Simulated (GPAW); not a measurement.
Crystal: In3Se.

```
In Se
1.0
     4.80376    0.00000    0.00000
     0.00000    4.80376    0.00000
     0.00000    0.00000    4.80376
In Se
3 1
Direct
  0.50000 0.50000 0.00000
  0.50000 0.00000 0.50000
  0.00000 0.50000 0.50000
  0.00000 0.00000 0.00000
```

The cell comes from a database or a generator and needn't be the stable form of this composition.

| Property | Result |
| --- | --- |
| Program | GPAW 26.7.0 |
| Task | relaxation of cell and atoms |
| Functional | PBEsol |
| Potentials or basis | PAW data sets generated in the run's folder for this functional |
| Cutoff | 600 eV |
| Basis | pw |
| k mesh | 6 × 6 × 6 |
| Occupations | fermi-dirac, width 0.05 eV |
| Spin | no spin polarisation |

At the start: pressure -3.2 GPa; volume 27.71 Å³/atom.

Q: How do energy, volume and symmetry change on relaxing?

A: Over 4 steps the energy falls by 25.7 meV/atom and the volume is 25.37 Å³/atom (-8.4 %); space group Pm-3m (No. 221, to 0.05 Å).

The path:
| step | energy change (eV) | largest force (eV/Å) | pressure (GPa) | volume (Å³) |
| --- | --- | --- | --- | --- |
| 1 | 0.0000 | 0.0000 | -3.17 | 110.85 |
| 2 | -0.0125 | 0.0000 | -3.01 | 110.20 |
| 3 | -0.0997 | 0.0000 | 0.66 | 99.85 |
| 4 | -0.1030 | 0.0000 | -0.09 | 101.49 |

Final structure:
```yaml
crystal:
  lattice:
    - [4.66453, 0.00000, 0.00000]
    - [0.00000, 4.66453, 0.00000]
    - [0.00000, 0.00000, 4.66453]
  atoms:
    - { symbol: In, position: [0.50000, 0.50000, 0.00000] }
    - { symbol: In, position: [0.50000, 0.00000, 0.50000] }
    - { symbol: In, position: [0.00000, 0.50000, 0.50000] }
    - { symbol: Se, position: [0.00000, 0.00000, 0.00000] }
```

Caveat: the real-space grid changes only in steps as the cell moves.

Time and hardware: the PBEsol cell relaxation behind this (4 atoms in its input) took 2.5 min on one thread of Intel Xeon Platinum 8488C (Sapphire Rapids). The host was shared with other jobs.
